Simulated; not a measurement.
# Ti2O: the cost of one run

Method: DFT PBE, scalar-relativistic, plane waves, PAW.

### 1 The structure to begin with

Symmetry: P2/m, No. 10, monoclinic system. Conventional cell: a = 4.650 Å, b = 2.938 Å, c = 8.203 Å, α = 90.00°, β = 91.99°, γ = 90.00°. Ti (site symmetry m) has 4 O at 2.05 Å as nearest neighbours. Around Ti (site symmetry m) lie 2 O at 2.03 Å. Ti (site symmetry m) is surrounded by 2 O at 2.11 to 2.28 Å. O (site symmetry m) has 5 Ti at 2.03 to 2.11 Å as nearest neighbours. O (site symmetry 2/m) is surrounded by 6 Ti at 2.05 to 2.28 Å.

Structure file:

```cif
data_structure
_symmetry_space_group_name_H-M 'P 1'
_symmetry_Int_Tables_number 1
_cell_length_a 9.2991
_cell_length_b 8.8131
_cell_length_c 8.2031
_cell_angle_alpha 90.000
_cell_angle_beta 91.989
_cell_angle_gamma 90.000
_cell_volume 671.88
loop_
_atom_site_label
_atom_site_type_symbol
_atom_site_fract_x
_atom_site_fract_y
_atom_site_fract_z
_atom_site_occupancy
Ti1 Ti 0.36790 0.16667 0.08454 1
Ti2 Ti 0.36790 0.50000 0.08454 1
Ti3 Ti 0.36790 0.83333 0.08454 1
Ti4 Ti 0.86790 0.16667 0.08454 1
Ti5 Ti 0.86790 0.50000 0.08454 1
Ti6 Ti 0.86790 0.83333 0.08454 1
Ti7 Ti 0.12660 0.16667 0.57222 1
Ti8 Ti 0.12660 0.50000 0.57222 1
Ti9 Ti 0.12660 0.83333 0.57222 1
Ti10 Ti 0.62660 0.16667 0.57222 1
Ti11 Ti 0.62660 0.50000 0.57222 1
Ti12 Ti 0.62660 0.83333 0.57222 1
Ti13 Ti 0.13210 0.16667 0.91546 1
Ti14 Ti 0.13210 0.50000 0.91546 1
Ti15 Ti 0.13210 0.83333 0.91546 1
Ti16 Ti 0.63210 0.16667 0.91546 1
Ti17 Ti 0.63210 0.50000 0.91546 1
Ti18 Ti 0.63210 0.83333 0.91546 1
Ti19 Ti 0.37340 0.16667 0.42778 1
Ti20 Ti 0.37340 0.50000 0.42778 1
Ti21 Ti 0.37340 0.83333 0.42778 1
Ti22 Ti 0.87340 0.16667 0.42778 1
Ti23 Ti 0.87340 0.50000 0.42778 1
Ti24 Ti 0.87340 0.83333 0.42778 1
Ti25 Ti 0.37291 0.00000 0.75675 1
Ti26 Ti 0.37291 0.33333 0.75675 1
Ti27 Ti 0.37291 0.66667 0.75675 1
Ti28 Ti 0.87291 0.00000 0.75675 1
Ti29 Ti 0.87291 0.33333 0.75675 1
Ti30 Ti 0.87291 0.66667 0.75675 1
Ti31 Ti 0.12709 0.00000 0.24325 1
Ti32 Ti 0.12709 0.33333 0.24325 1
Ti33 Ti 0.12709 0.66667 0.24325 1
Ti34 Ti 0.62709 0.00000 0.24325 1
Ti35 Ti 0.62709 0.33333 0.24325 1
Ti36 Ti 0.62709 0.66667 0.24325 1
O1 O 0.35429 0.00000 0.25795 1
O2 O 0.35429 0.33333 0.25795 1
O3 O 0.35429 0.66667 0.25795 1
O4 O 0.85429 0.00000 0.25795 1
O5 O 0.85429 0.33333 0.25795 1
O6 O 0.85429 0.66667 0.25795 1
O7 O 0.14571 0.00000 0.74205 1
O8 O 0.14571 0.33333 0.74205 1
O9 O 0.14571 0.66667 0.74205 1
O10 O 0.64571 0.00000 0.74205 1
O11 O 0.64571 0.33333 0.74205 1
O12 O 0.64571 0.66667 0.74205 1
O13 O 0.00000 0.00000 0.00000 1
O14 O 0.00000 0.33333 0.00000 1
O15 O 0.00000 0.66667 0.00000 1
O16 O 0.50000 0.00000 0.00000 1
O17 O 0.50000 0.33333 0.00000 1
O18 O 0.50000 0.66667 0.00000 1
```

The runs take a perfect supercell of 54 atoms; the defect goes to fractional position (0.368, 0.167, 0.085).

### 2 The perfect supercell

input.yaml reads:

```yaml
crystal:
  lattice:
    - [9.299102, 0.0, 0.0]
    - [0.0, 8.81314, 0.0]
    - [-0.284697, 0.0, 8.198192]
  atoms:
    - { symbol: Ti, position: [0.3679, 0.166667, 0.084537] }
    - { symbol: Ti, position: [0.3679, 0.5, 0.084537] }
    - { symbol: Ti, position: [0.3679, 0.833333, 0.084537] }
    - { symbol: Ti, position: [0.8679, 0.166667, 0.084537] }
    - { symbol: Ti, position: [0.8679, 0.5, 0.084537] }
    - { symbol: Ti, position: [0.8679, 0.833333, 0.084537] }
    - { symbol: Ti, position: [0.126597, 0.166667, 0.572219] }
    - { symbol: Ti, position: [0.126597, 0.5, 0.572219] }
    - { symbol: Ti, position: [0.126597, 0.833333, 0.572219] }
    - { symbol: Ti, position: [0.626597, 0.166667, 0.572219] }
    - { symbol: Ti, position: [0.626597, 0.5, 0.572219] }
    - { symbol: Ti, position: [0.626597, 0.833333, 0.572219] }
    - { symbol: Ti, position: [0.1321, 0.166667, 0.915463] }
    - { symbol: Ti, position: [0.1321, 0.5, 0.915463] }
    - { symbol: Ti, position: [0.1321, 0.833333, 0.915463] }
    - { symbol: Ti, position: [0.6321, 0.166667, 0.915463] }
    - { symbol: Ti, position: [0.6321, 0.5, 0.915463] }
    - { symbol: Ti, position: [0.6321, 0.833333, 0.915463] }
    - { symbol: Ti, position: [0.373403, 0.166667, 0.427781] }
    - { symbol: Ti, position: [0.373403, 0.5, 0.427781] }
    - { symbol: Ti, position: [0.373403, 0.833333, 0.427781] }
    - { symbol: Ti, position: [0.873403, 0.166667, 0.427781] }
    - { symbol: Ti, position: [0.873403, 0.5, 0.427781] }
    - { symbol: Ti, position: [0.873403, 0.833333, 0.427781] }
    - { symbol: Ti, position: [0.37291, 0.0, 0.756749] }
    - { symbol: Ti, position: [0.37291, 0.333333, 0.756749] }
    - { symbol: Ti, position: [0.37291, 0.666667, 0.756749] }
    - { symbol: Ti, position: [0.87291, 0.0, 0.756749] }
    - { symbol: Ti, position: [0.87291, 0.333333, 0.756749] }
    - { symbol: Ti, position: [0.87291, 0.666667, 0.756749] }
    - { symbol: Ti, position: [0.12709, 0.0, 0.243251] }
    - { symbol: Ti, position: [0.12709, 0.333333, 0.243251] }
    - { symbol: Ti, position: [0.12709, 0.666667, 0.243251] }
    - { symbol: Ti, position: [0.62709, 0.0, 0.243251] }
    - { symbol: Ti, position: [0.62709, 0.333333, 0.243251] }
    - { symbol: Ti, position: [0.62709, 0.666667, 0.243251] }
    - { symbol: O, position: [0.354286, 0.0, 0.257952] }
    - { symbol: O, position: [0.354286, 0.333333, 0.257952] }
    - { symbol: O, position: [0.354286, 0.666667, 0.257952] }
    - { symbol: O, position: [0.854286, 0.0, 0.257952] }
    - { symbol: O, position: [0.854286, 0.333333, 0.257952] }
    - { symbol: O, position: [0.854286, 0.666667, 0.257952] }
    - { symbol: O, position: [0.145714, 0.0, 0.742048] }
    - { symbol: O, position: [0.145714, 0.333333, 0.742048] }
    - { symbol: O, position: [0.145714, 0.666667, 0.742048] }
    - { symbol: O, position: [0.645714, 0.0, 0.742048] }
    - { symbol: O, position: [0.645714, 0.333333, 0.742048] }
    - { symbol: O, position: [0.645714, 0.666667, 0.742048] }
    - { symbol: O, position: [0.0, 0.0, 0.0] }
    - { symbol: O, position: [0.0, 0.333333, 0.0] }
    - { symbol: O, position: [0.0, 0.666667, 0.0] }
    - { symbol: O, position: [0.5, 0.0, 0.0] }
    - { symbol: O, position: [0.5, 0.333333, 0.0] }
    - { symbol: O, position: [0.5, 0.666667, 0.0] }
basis:
  ecutwfc: 420
  fft_grid_basis: typed
kpoints:
  mp_grid: { grid: [1, 2, 2] }
hamiltonian:
  xc: pbe
  pseudopotentials: { kind: paw }
scf:
  occupations: { method: gaussian, width: 0.05 }
output:
  forces: true
  stress: false
  eigenvalues: true
  bader: false
  write_density: true
  volumetric_format: npy
```

The run is started by

```sh
dft run input.yaml --threads 8 --pin off --max-ram 16384MiB --backend cpu --events-out ev --progress --plain --runs-dir out
```

What time and memory should one allow on 8 threads of Intel Xeon 6975P-C (Granite Rapids), shared host?

About 4.8 s, with a peak of 4.2 GiB.
